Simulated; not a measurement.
# Hf2Si3N: from a guess to a relaxed structure, part 2 of 3

Aim: relax a trial structure of Hf2Si3N and see where it ends.

DFT PBE, scalar-relativistic, plane waves, PAW.

## (3) Coarse relaxation

Input file input.yaml:

```yaml
crystal:
  lattice:
    - [2.371998, -5.0183882, 0.0]
    - [2.371998, 5.0183882, 0.0]
    - [0.0, 0.0, 3.73547654]
  atoms:
    - { symbol: Hf, position: [0.65497245, 0.34502755, 0.5] }
    - { symbol: Hf, position: [0.34502755, 0.65497245, 0.5] }
    - { symbol: Si, position: [0.14538866, 0.85461134, 0.5] }
    - { symbol: Si, position: [0.85461134, 0.14538866, 0.5] }
    - { symbol: Si, position: [0.5, 0.5, 0.0] }
    - { symbol: "N", position: [0.0, 0.0, 0.0] }
basis:
  ecutwfc: 420
kpoints:
  mp_grid: { grid: [4, 4, 6] }
hamiltonian:
  xc: pbe
scf:
  occupations: { method: gaussian, width: 0.1 }
  lower_state_search: "off"
output:
  forces: true
  stress: true
  eigenvalues: true
relax:
  adjacent_minimum: "off"
  f_tol: 0.04
  max_steps: 70
  cell: { stress_tol: 0.4 }
```

Run with:

```sh
$ dft run input.yaml --threads 1 --pin off --max-ram 2560MiB --backend cpu --events-out ev --progress --plain --runs-dir out
```

Log:

```text
Warning: RAYON_NUM_THREADS=1 ignored (pool sized by the plan → 1); use --threads N
Engine: dft, x86_64-unknown-linux-gnu
Pseudopotentials: kind: paw
Pseudopotential: Hf, paw, valence charge 26, recommended cutoff 420 eV (normal), Hf.paw
Pseudopotential: Si, paw, valence charge 4, recommended cutoff 420 eV (normal), Si.paw
Pseudopotential: N, paw, valence charge 5, recommended cutoff 420 eV (normal), N.paw
Functional definition: PBE
  parameter kappa = 0.804
  parameter beta = 0.06672455060314922
  exchange = pbe_x(kappa = kappa, mu = beta*pi^2/3)
  correlation = pbe_c(beta = beta)
Crystal: 6 atoms, lattice volume = 88.931 Å³
Basis set: ecut = 420 eV, 1751 PW (Γ), exchange–correlation on 80×80×50 points (8 copies of the dense FFT grid, shifted against one another)
Bands: 42, of which v1, the nominal top of the filled ones, is band 35 counted from 1 (34 counted from 0)
Symmetry: 8 space group operations
Space group: Cmmm (ITA 65), of the structure as read, at distance tolerance 4.5e-5 Å
k-points: 28 of 96
Non-local potential: Hf, projectors of the file, l = 0: 3, l = 1: 2, l = 2: 2, l = 3: 3
Non-local potential: Si, projectors of the file, l = 0: 2, l = 1: 2, l = 2: 2
Non-local potential: N, projectors of the file, l = 0: 2, l = 1: 2, l = 2: 1
PAW form: soft (Blöchl's): semilocal exchange-correlation on the pseudo side does not see the compensation charge
PAW one-centre angular grid: Hf, 590 points (default); XC on 64 Gauss nodes
PAW one-centre angular grid: Si, 110 points (default); XC on 64 Gauss nodes
PAW one-centre angular grid: N, 110 points (default); XC on 64 Gauss nodes
Initial density: superposition of atomic densities (neutral atoms: chi_scale 0, normalization atom), corrected by the library's trained network
Initial wavefunctions: pseudopotential atomic-orbital guess
Functional: x = pbe(κ = 0.804, μ = 0.2195149727645171), c = pbe(β = 0.06672455060314922)
SCF iter   1: F=—  HF=-33722.187302 eV  |F-HF|=—  |Δ(HF+E_count)|=         —  Δρ=1.02e-2  dr2=1.46e-1  ethr=1.77e-3  ⟨swp⟩=6.0  Hψ=4407  notcnv=0
preconditioner: auto → Kerker (q_TF=auto, 2.615 Å⁻¹)  [metal: Δε(μ)=0.097 eV  Ē_g=14.235 eV  σ=0.100 eV  W_gap=0.44  n_scr=26 (ndim 8)  ℏωp=31.7 eV  f_vac=0.000  D(μ)=5.03/eV (n_scr^D=48)]
SCF iter   2: F=—  HF=-33722.160744 eV  |F-HF|=—  |Δ(HF+E_count)|=   2.66e-2  Δρ=5.80e-3  dr2=5.36e-2  ethr=2.12e-4  ⟨swp⟩=1.0  Hψ=1400  notcnv=0
SCF iter   3: F=—  HF=-33722.149171 eV  |F-HF|=—  |Δ(HF+E_count)|=   1.16e-2  Δρ=1.42e-3  dr2=2.49e-3  ethr=7.77e-5  ⟨swp⟩=2.3  Hψ=1966  notcnv=0
SCF iter   4: F=—  HF=-33722.146568 eV  |F-HF|=—  |Δ(HF+E_count)|=   2.60e-3  Δρ=8.15e-4  dr2=7.01e-4  ethr=3.61e-6  ⟨swp⟩=2.0  Hψ=2091  notcnv=0
SCF iter   5: F=—  HF=-33722.146526 eV  |F-HF|=—  |Δ(HF+E_count)|=   4.23e-5  Δρ=1.65e-4  dr2=5.18e-5  ethr=1.02e-6  ⟨swp⟩=2.0  Hψ=1817  notcnv=0
SCF iter   6: F=—  HF=-33722.146484 eV  |F-HF|=—  |Δ(HF+E_count)|=   4.21e-5  Δρ=5.71e-5  dr2=5.06e-6  ethr=7.51e-8  ⟨swp⟩=2.0  Hψ=1839  notcnv=0  defer=2
SCF iter   7: F=—  HF=-33722.146484 eV  |F-HF|=—  |Δ(HF+E_count)|=   1.18e-7  Δρ=1.89e-5  dr2=6.36e-7  ethr=7.34e-9  ⟨swp⟩=2.3  Hψ=2071  notcnv=0  defer=2
SCF iter   8: F=-33722.146484 eV  HF=-33722.146484 eV  |F-HF|=5.07e-8  |Δ(HF+E_count)|=   8.80e-8  Δρ=5.51e-6  dr2=4.21e-8  ethr=1.45e-10  ⟨swp⟩=9.6  Hψ=4985  notcnv=0
SCF 1 converged in 8 iterations: F = -33722.146484 eV  dr2 = 4.21e-8
relax step   1: F+E_penalty+E_count = -33722.14648357 eV  Δ(F+E_penalty+E_count) = +0.000e0 eV  max|allowed force component| = 1.230e1 eV/Å  Δτ_max = 0.0000 Å  P = +55.320 GPa  Ω = 88.931 Å³  (8 SCF iters, dr2 threshold 1.00e-7 eV, accepted)
Crystal: 6 atoms, lattice volume = 97.391 Å³
Basis set: ecut = 420 eV, 1917 PW (Γ), exchange–correlation on 80×80×50 points (8 copies of the dense FFT grid, shifted against one another)
Initial density: handed on by an earlier stage of this run
Initial wavefunctions: those handed on with the density
SCF iter   1: F=—  HF=-33728.933613 eV  |F-HF|=—  |Δ(HF+E_count)|=         —  Δρ=4.22e-2  dr2=5.52e0  ethr=3.10e-3  ⟨swp⟩=7.7  Hψ=4548  notcnv=0
preconditioner: auto → Kerker (q_TF=auto, 2.576 Å⁻¹)  [metal: Δε(μ)=0.022 eV  Ē_g=14.108 eV  σ=0.100 eV  W_gap=0.12  n_scr=28 (ndim 8)  ℏωp=30.3 eV  f_vac=0.000  D(μ)=4.79/eV (n_scr^D=44)]
SCF iter   2: F=—  HF=-33728.299064 eV  |F-HF|=—  |Δ(HF+E_count)|=   6.35e-1  Δρ=2.33e-2  dr2=1.96e0  ethr=3.10e-3  ⟨swp⟩=2.0  Hψ=1558  notcnv=0  defer=47
SCF iter   3: F=—  HF=-33727.987765 eV  |F-HF|=—  |Δ(HF+E_count)|=   3.11e-1  Δρ=6.15e-3  dr2=5.13e-2  ethr=2.84e-3  ⟨swp⟩=3.0  Hψ=1962  notcnv=0  defer=47
SCF iter   4: F=—  HF=-33727.923869 eV  |F-HF|=—  |Δ(HF+E_count)|=   6.39e-2  Δρ=3.65e-3  dr2=1.56e-2  ethr=7.43e-5  ⟨swp⟩=2.1  Hψ=2402  notcnv=0  defer=46
SCF iter   5: F=—  HF=-33727.920655 eV  |F-HF|=—  |Δ(HF+E_count)|=   3.21e-3  Δρ=1.18e-3  dr2=1.43e-3  ethr=2.26e-5  ⟨swp⟩=2.0  Hψ=2094  notcnv=0  defer=46
SCF iter   6: F=—  HF=-33727.920047 eV  |F-HF|=—  |Δ(HF+E_count)|=   6.08e-4  Δρ=2.74e-4  dr2=8.27e-5  ethr=2.08e-6  ⟨swp⟩=2.0  Hψ=2079  notcnv=0  defer=46
SCF iter   7: F=—  HF=-33727.920070 eV  |F-HF|=—  |Δ(HF+E_count)|=   2.34e-5  Δρ=8.53e-5  dr2=8.72e-6  ethr=1.20e-7  ⟨swp⟩=2.0  Hψ=1912  notcnv=0  defer=46
SCF iter   8: F=-33727.920061 eV  HF=-33727.920061 eV  |F-HF|=3.33e-8  |Δ(HF+E_count)|=   9.16e-6  Δρ=2.15e-5  dr2=5.32e-7  ethr=8.70e-10  ⟨swp⟩=10.9  Hψ=7278  notcnv=0
SCF 2 converged in 8 iterations: F = -33727.920061 eV  dr2 = 5.32e-7
relax step   2: F+E_penalty+E_count = -33727.92006126 eV  Δ(F+E_penalty+E_count) = -5.774e0 eV  max|allowed force component| = 4.000e0 eV/Å  Δτ_max = 0.1649 Å  P = +26.409 GPa  Ω = 97.391 Å³  energy of the carried Pulay correction = -8.641e-3 eV  (8 SCF iters, dr2 threshold 6.00e-7 eV, accepted)
Crystal: 6 atoms, lattice volume = 103.925 Å³
Basis set: ecut = 420 eV, 1999 PW (Γ), exchange–correlation on 80×80×50 points (8 copies of the dense FFT grid, shifted against one another)
iter 1 solved again at ethr=3.06e-3 eV; its pass at ethr=3.10e-3 eV (dr2=2.11e0 eV) is discarded
SCF iter   1: F=—  HF=-33730.986154 eV  |F-HF|=—  |Δ(HF+E_count)|=         —  Δρ=3.21e-2  dr2=2.11e0  ethr=3.06e-3  ⟨swp⟩=1.0  Hψ=6913  notcnv=0
preconditioner: auto → Kerker (q_TF=auto, 2.548 Å⁻¹)  [metal: Δε(μ)=0.011 eV  Ē_g=10.303 eV  σ=0.100 eV  W_gap=0.06  n_scr=28 (ndim 8)  ℏωp=26.5 eV  f_vac=0.000  D(μ)=5.21/eV (n_scr^D=48)]
SCF iter   2: F=—  HF=-33730.752643 eV  |F-HF|=—  |Δ(HF+E_count)|=   2.34e-1  Δρ=1.75e-2  dr2=7.70e-1  ethr=3.06e-3  ⟨swp⟩=1.9  Hψ=1251  notcnv=0
SCF iter   3: F=—  HF=-33730.616221 eV  |F-HF|=—  |Δ(HF+E_count)|=   1.36e-1  Δρ=3.29e-3  dr2=2.08e-2  ethr=1.12e-3  ⟨swp⟩=2.9  Hψ=1734  notcnv=0  defer=40
SCF iter   4: F=—  HF=-33730.617684 eV  |F-HF|=—  |Δ(HF+E_count)|=   1.46e-3  Δρ=1.99e-3  dr2=3.66e-3  ethr=3.02e-5  ⟨swp⟩=2.0  Hψ=2150  notcnv=0  defer=40
SCF iter   5: F=—  HF=-33730.612311 eV  |F-HF|=—  |Δ(HF+E_count)|=   5.37e-3  Δρ=7.45e-4  dr2=8.77e-4  ethr=5.31e-6  ⟨swp⟩=2.9  Hψ=2745  notcnv=0  defer=40
SCF iter   6: F=—  HF=-33730.612240 eV  |F-HF|=—  |Δ(HF+E_count)|=   7.09e-5  Δρ=2.84e-4  dr2=1.27e-4  ethr=1.27e-6  ⟨swp⟩=2.0  Hψ=1504  notcnv=0  defer=40
SCF iter   7: F=—  HF=-33730.612202 eV  |F-HF|=—  |Δ(HF+E_count)|=   3.81e-5  Δρ=6.21e-5  dr2=5.33e-6  ethr=1.84e-7  ⟨swp⟩=2.0  Hψ=1912  notcnv=0  defer=40
SCF iter   8: F=-33730.612203 eV  HF=-33730.612203 eV  |F-HF|=3.25e-8  |Δ(HF+E_count)|=   1.16e-6  Δρ=1.67e-5  dr2=2.87e-7  ethr=8.70e-10  ⟨swp⟩=9.8  Hψ=6589  notcnv=0
SCF 3 converged in 8 iterations: F = -33730.612203 eV  dr2 = 2.87e-7
relax step   3: F+E_penalty+E_count = -33730.61220345 eV  Δ(F+E_penalty+E_count) = -2.692e0 eV  max|allowed force component| = 1.725e0 eV/Å  Δτ_max = 0.1820 Å  P = +8.209 GPa  Ω = 103.925 Å³  energy of the carried Pulay correction = -1.480e-2 eV  (8 SCF iters, dr2 threshold 6.00e-7 eV, accepted)
[... from here on, the SCF cycles and remarks between the steps are left out ...]
relax step   4: F+E_penalty+E_count = -33731.45780993 eV  Δ(F+E_penalty+E_count) = -8.456e-1 eV  max|allowed force component| = 1.178e0 eV/Å  Δτ_max = 0.1345 Å  P = +3.381 GPa  Ω = 103.902 Å³  energy of the carried Pulay correction = -1.478e-2 eV  (8 SCF iters, dr2 threshold 6.00e-7 eV, accepted)
relax step   5: F+E_penalty+E_count = -33732.21915057 eV  Δ(F+E_penalty+E_count) = -7.613e-1 eV  max|allowed force component| = 2.895e-1 eV/Å  Δτ_max = 0.0499 Å  P = -2.091 GPa  Ω = 103.837 Å³  energy of the carried Pulay correction = -1.472e-2 eV  (8 SCF iters, dr2 threshold 6.00e-7 eV, accepted)
relax step   6: F+E_penalty+E_count = -33732.75355074 eV  Δ(F+E_penalty+E_count) = -5.344e-1 eV  max|allowed force component| = 3.510e-1 eV/Å  Δτ_max = 0.0401 Å  P = -1.771 GPa  Ω = 100.223 Å³  energy of the carried Pulay correction = -1.136e-2 eV  (8 SCF iters, dr2 threshold 6.00e-7 eV, accepted)
relax step   7: F+E_penalty+E_count = -33733.26038410 eV  Δ(F+E_penalty+E_count) = -5.068e-1 eV  max|allowed force component| = 1.875e-1 eV/Å  Δτ_max = 0.0300 Å  P = -0.316 GPa  Ω = 95.939 Å³  energy of the carried Pulay correction = -7.213e-3 eV  (10 SCF iters, dr2 threshold 6.00e-7 eV, accepted)
relax step   8: F+E_penalty+E_count = -33733.36226088 eV  Δ(F+E_penalty+E_count) = -1.019e-1 eV  max|allowed force component| = 3.075e-1 eV/Å  Δτ_max = 0.0477 Å  P = +3.371 GPa  Ω = 91.698 Å³  energy of the carried Pulay correction = -2.915e-3 eV  (9 SCF iters, dr2 threshold 6.00e-7 eV, accepted)
relax step   9: F+E_penalty+E_count = -33733.41810668 eV  Δ(F+E_penalty+E_count) = -5.585e-2 eV  max|allowed force component| = 1.822e-1 eV/Å  Δτ_max = 0.0139 Å  P = -1.358 GPa  Ω = 95.011 Å³  energy of the carried Pulay correction = -6.289e-3 eV  (8 SCF iters, dr2 threshold 6.00e-7 eV, accepted)
relax step  10: F+E_penalty+E_count = -33733.42879455 eV  Δ(F+E_penalty+E_count) = -1.069e-2 eV  max|allowed force component| = 1.102e-1 eV/Å  Δτ_max = 0.0143 Å  P = -0.381 GPa  Ω = 94.341 Å³  energy of the carried Pulay correction = -5.616e-3 eV  (7 SCF iters, dr2 threshold 6.00e-7 eV, accepted)
relax step  11: F+E_penalty+E_count = -33733.43116218 eV  Δ(F+E_penalty+E_count) = -2.368e-3 eV  max|allowed force component| = 5.450e-2 eV/Å  Δτ_max = 0.0064 Å  P = +0.081 GPa  Ω = 93.959 Å³  energy of the carried Pulay correction = -5.231e-3 eV  (7 SCF iters, dr2 threshold 6.00e-7 eV, accepted)
relax step  12: F+E_penalty+E_count = -33733.43124667 eV  Δ(F+E_penalty+E_count) = -8.449e-5 eV  max|allowed force component| = 2.726e-3 eV/Å  Δτ_max = 0.0016 Å  P = -0.010 GPa  Ω = 94.012 Å³  energy of the carried Pulay correction = -5.285e-3 eV  (5 SCF iters, dr2 threshold 1.86e-7 eV, accepted)
relax step  13: F+E_penalty+E_count = -33733.62402564 eV  Δ(F+E_penalty+E_count) = -1.928e-1 eV  max|allowed force component| = 2.227e-2 eV/Å  Δτ_max = 0.0000 Å  P = +1.987 GPa  Ω = 94.012 Å³  stress off target by 4.47e0 GPa  SCF on the basis re-selected at this cell (its energy is not comparable with the rows above)  (7 SCF iters)
relax step  14: F+E_penalty+E_count = -33733.63750206 eV  Δ(F+E_penalty+E_count) = -1.348e-2 eV  max|allowed force component| = 2.725e-2 eV/Å  Δτ_max = 0.0043 Å  P = -0.119 GPa  Ω = 95.187 Å³  energy of the carried Pulay correction = -1.011e-3 eV  (7 SCF iters, dr2 threshold 6.00e-7 eV, accepted)
relax step  15: F+E_penalty+E_count = -33733.63885055 eV  Δ(F+E_penalty+E_count) = -1.348e-3 eV  max|allowed force component| = 5.185e-3 eV/Å  Δτ_max = 0.0013 Å  P = +0.010 GPa  Ω = 95.208 Å³  energy of the carried Pulay correction = -1.043e-3 eV  (5 SCF iters, dr2 threshold 6.00e-7 eV, accepted)
iter 1 solved again at ethr=4.61e-7 eV; its pass at ethr=3.10e-3 eV (dr2=3.18e-4 eV) is discarded
SCF iter   1: F=—  HF=-33733.639951 eV  |F-HF|=—  |Δ(HF+E_count)|=         —  Δρ=4.97e-5  dr2=8.32e-7  ethr=4.61e-7  ⟨swp⟩=3.0  Hψ=7198  notcnv=0
preconditioner: auto → Kerker (q_TF=auto, 2.586 Å⁻¹)  [metal: Δε(μ)=0.047 eV  Ē_g=15.009 eV  σ=0.100 eV  W_gap=0.26  n_scr=28 (ndim 8)  ℏωp=30.7 eV  f_vac=0.000  D(μ)=3.54/eV (n_scr^D=32)]
SCF iter   2: F=—  HF=-33733.639993 eV  |F-HF|=—  |Δ(HF+E_count)|=   4.27e-5  Δρ=2.89e-5  dr2=3.72e-7  ethr=1.21e-9  ⟨swp⟩=2.0  Hψ=2150  notcnv=0
SCF iter   3: F=—  HF=-33733.639993 eV  |F-HF|=—  |Δ(HF+E_count)|=   6.55e-8  Δρ=1.77e-5  dr2=1.30e-7  ethr=5.38e-10  ⟨swp⟩=2.0  Hψ=1892  notcnv=0
SCF iter   4: F=—  HF=-33733.639994 eV  |F-HF|=—  |Δ(HF+E_count)|=   8.21e-8  Δρ=3.57e-6  dr2=1.61e-8  ethr=1.89e-10  ⟨swp⟩=2.0  Hψ=1921  notcnv=0
SCF iter   5: F=-33733.639994 eV  HF=-33733.639994 eV  |F-HF|=5.89e-10  |Δ(HF+E_count)|=  2.04e-10  Δρ=6.31e-7  dr2=8.12e-10  ethr=5.57e-12  ⟨swp⟩=3.4  Hψ=4500  notcnv=0
SCF 16 converged in 5 iterations: F = -33733.639994 eV  dr2 = 8.12e-10
relax step  16: F+E_penalty+E_count = -33733.63999358 eV  Δ(F+E_penalty+E_count) = -1.143e-3 eV  max|allowed force component| = 5.252e-3 eV/Å  Δτ_max = 0.0000 Å  P = +0.011 GPa  Ω = 95.208 Å³  stress off target by 8.16e-2 GPa  SCF on the basis re-selected at this cell (its energy is not comparable with the rows above)  (5 SCF iters)
basis re-selected at this cell: Δ(F+E_penalty+E_count) = -1.143e-3 eV, ΔP = +0.001 GPa vs the last step (what re-selecting the basis moved, of the pressure what is left beyond the Pulay correction that the steps carried, after the strain that the cell walked since its last selection, with what the two solves' SCF thresholds leave and, on support functions, any second-order correction that the steps lacked; it is no measure of the basis error at this ecutwfc). This SCF's stress stands 8.16e-2 GPa from its target on what of the cell is left free (relax.cell.stress_tol is 4.00e-1 GPa) and its largest allowed force component is 5.25e-3 eV/Å (relax.f_tol is 4.00e-2 eV/Å): within both
SCF converged after 5 iterations
Free energy (F): -33733.639994 eV
Harris-Foulkes:  -33733.639994 eV  (|F-HF|=5.89e-10)
Internal energy: -33733.622315 eV  (E = F + TS)
E sigma→0 (E₀):  -33733.631154 eV
Entropy (-TS):   -0.017678 eV (-2.946 meV/atom)
Fermi energy:    14.660332 eV
--- Per-component energies (eV) ---
  E_band       = -47.608544
  E_kinetic    = 1106.333934
  E_local      = -14078.057083  (includes V_loc(G=0)·N_el)
  E_nonlocal   = -2367.537411
  E_hartree    = 6613.516455
  E_xc         = -828.763100
  E_vxc        = -753.182225  (∫ρ·V_xc dr)
  E_paw        = -15520.214986  (= ΣΔE_a)
  E_vpaw       = 2817.800421  (= ΣTr[D̂ρ^β])
  E_aug_tail   = 0.000111  (compensation charges beyond the density's cutoff)
  E_ewald      = -8658.900234
  E_smearing   = -0.017678  (= −TS)
  E_closure    = 0.000000  (closes the sum)
  Σ components = -33733.639994   (vs F -33733.639994, Δ=0.00e0)
--- Forces (eV/Å), atoms counted from 1 ---
  atom   1  Hf     0.00000000     0.00263857     0.00000000
  atom   2  Hf     0.00000000    -0.00263857     0.00000000
  atom   3  Si     0.00000000    -0.00525173     0.00000000
  atom   4  Si     0.00000000     0.00525173     0.00000000
  atom   5  Si    -0.00000000     0.00000000     0.00000000
  atom   6  N      0.00000000     0.00000000     0.00000000
  max |Σ_I F_I| component: 1.73e-18 eV/Å
--- Stress (GPa, compression-positive) ---
        0.081627       0.000000       0.000000
        0.000000      -0.029614       0.000000
        0.000000       0.000000      -0.019308
  P = ⅓ Tr σ = 0.0109 GPa (0.109 kbar)
--- Band table (eV; the first three rows and the last of 28) ---
  k-point 0: bands = ["-46.7934", "-46.7615", "-15.7315", "-15.6706", "-15.5615", "-15.3134", "-14.8821", "-14.8351", "-3.4057", "3.2390", "3.2420", "3.2422", "3.2425", "3.2520", "3.2659", "3.2761", "3.2805", "3.2807", "3.2909", "3.2944", "3.2952", "3.3424", "3.3589", "4.4074", "5.3862", "7.4230", "7.7245", "9.9873", "10.4701", "11.3878", "12.4641", "12.6360", "14.2283", "14.3276", "14.4436", "15.9500", "16.9014", "18.0744", "18.6598", "18.8881", "18.9186", "19.0624"]
  k-point 1: bands = ["-46.7730", "-46.7414", "-15.6949", "-15.6342", "-15.5269", "-15.2833", "-15.1873", "-15.1306", "-3.0599", "3.2429", "3.2535", "3.2571", "3.2581", "3.2590", "3.2671", "3.2737", "3.2737", "3.2818", "3.2889", "3.2936", "3.2960", "3.3096", "3.3265", "4.8300", "5.7803", "7.7777", "7.8271", "8.5139", "10.7801", "11.7724", "12.6779", "13.7625", "14.2623", "14.4670", "15.4059", "16.0408", "16.3875", "16.6104", "17.6923", "17.8158", "18.3619", "18.8220"]
  k-point 2: bands = ["-46.7319", "-46.7009", "-15.7610", "-15.6889", "-15.6208", "-15.5603", "-15.4559", "-15.2227", "-2.1640", "3.2453", "3.2483", "3.2519", "3.2563", "3.2595", "3.2625", "3.2765", "3.2774", "3.2827", "3.2920", "3.2954", "3.3013", "3.3080", "3.3175", "4.8142", "6.0122", "7.5913", "8.9418", "9.3476", "10.5353", "12.4627", "12.8697", "13.0120", "13.8070", "14.1236", "14.1696", "14.8619", "16.4649", "16.5294", "17.0783", "17.7369", "18.4275", "18.6601"]
  k-point 27: bands = ["-46.7113", "-46.6805", "-16.0312", "-15.9535", "-15.5836", "-15.5202", "-15.4235", "-15.1918", "-1.5071", "3.2308", "3.2325", "3.2491", "3.2523", "3.2564", "3.2580", "3.2615", "3.2716", "3.2856", "3.2954", "3.3068", "3.3163", "3.3174", "3.3362", "3.6217", "7.2029", "8.5643", "9.0137", "9.8536", "10.7123", "11.2312", "12.4060", "13.1696", "13.1865", "13.5788", "14.2287", "14.4270", "15.2590", "16.0044", "16.3078", "17.3754", "18.1426", "19.3593"]
--- Relaxed structure (14 steps of the walk, 14 accepted, 2 SCFs on fresh bases) ---
  F+E_penalty+E_count = -33733.63999358 eV   max|allowed force component| = 5.252e-3 eV/Å   (the final SCF, on the basis selected at the relaxed cell)
  cell:  # Å, volume = 95.2080 Å³
    - [2.62155157430866, -6.40803717768309, 0.0]
    - [2.62155157430866, 6.40803717768309, 0.0]
    - [0.0, 0.0, 2.8337396351575697]
  atoms:
    - { symbol: Hf, position: [0.6877380975011049, 0.3122619024988953, 0.49999999999999994] }
    - { symbol: Hf, position: [0.3122619024988953, 0.6877380975011049, 0.49999999999999994] }
    - { symbol: Si, position: [0.1037707240513775, 0.8962292759486226, 0.49999999999999994] }
    - { symbol: Si, position: [0.8962292759486226, 0.1037707240513775, 0.49999999999999994] }
    - { symbol: Si, position: [0.5, 0.5, 0.0] }
    - { symbol: N, position: [-6.013277423917345e-19, 6.013277423917345e-19, 0.0] }
```

Run time: 5.1 min. Hardware: 1 thread of Intel Xeon at 2.50GHz (Skylake/Cascade Lake), shared host; peak memory 0.46 GiB.

Relaxation path:

| step | E - E(step 1) (eV/cell) | largest force component (eV/Å) | pressure (GPa) | volume (Å³) |
| --- | --- | --- | --- | --- |
| 1 | 0.0000 | 12.3041 | 55.32 | 88.93 |
| 2 | -5.7736 | 4.0004 | 26.41 | 97.39 |
| 3 | -8.4657 | 1.7251 | 8.21 | 103.92 |
| 4 | -9.3113 | 1.1780 | 3.38 | 103.90 |
| 5 | -10.0727 | 0.2895 | -2.09 | 103.84 |
| 6 | -10.6071 | 0.3510 | -1.77 | 100.22 |
| 7 | -11.1139 | 0.1875 | -0.32 | 95.94 |
| 8 | -11.2158 | 0.3075 | 3.37 | 91.70 |
| 9 | -11.2716 | 0.1822 | -1.36 | 95.01 |
| 10 | -11.2823 | 0.1102 | -0.38 | 94.34 |
| 11 | -11.2847 | 0.0545 | 0.08 | 93.96 |
| 12 | -11.2848 | 0.0027 | -0.01 | 94.01 |
| 13 | -11.4775 | 0.0223 | 1.99 | 94.01 |
| 14 | -11.4910 | 0.0272 | -0.12 | 95.19 |
| 15 | -11.4924 | 0.0052 | 0.01 | 95.21 |
| 16 | -11.4935 | 0.0053 | 0.01 | 95.21 |

Step 1 is the start. Steps 13, 16 each repeat the geometry before them on a plane-wave basis chosen anew, so the energy can jump there without any move.

Lengths and angles in the start's conventional setting:

|  | before | after | change |
| --- | --- | --- | --- |
| a (Å) | 4.744 | 5.243 | +10.5 % |
| b (Å) | 10.037 | 12.816 | +27.7 % |
| c (Å) | 3.735 | 2.834 | -24.1 % |
| volume (Å³/atom) | 14.82 | 15.87 | +7.1 % |
| shortest distance (Å) | 2.004 | 1.943 | -3.0 % |
| space group (0.01 Å) | Cmmm | Cmmm | same |

The run keeps the 8 symmetry operations of the start, so it could not have lowered the symmetry.

(Continued in part 3 of 3.)
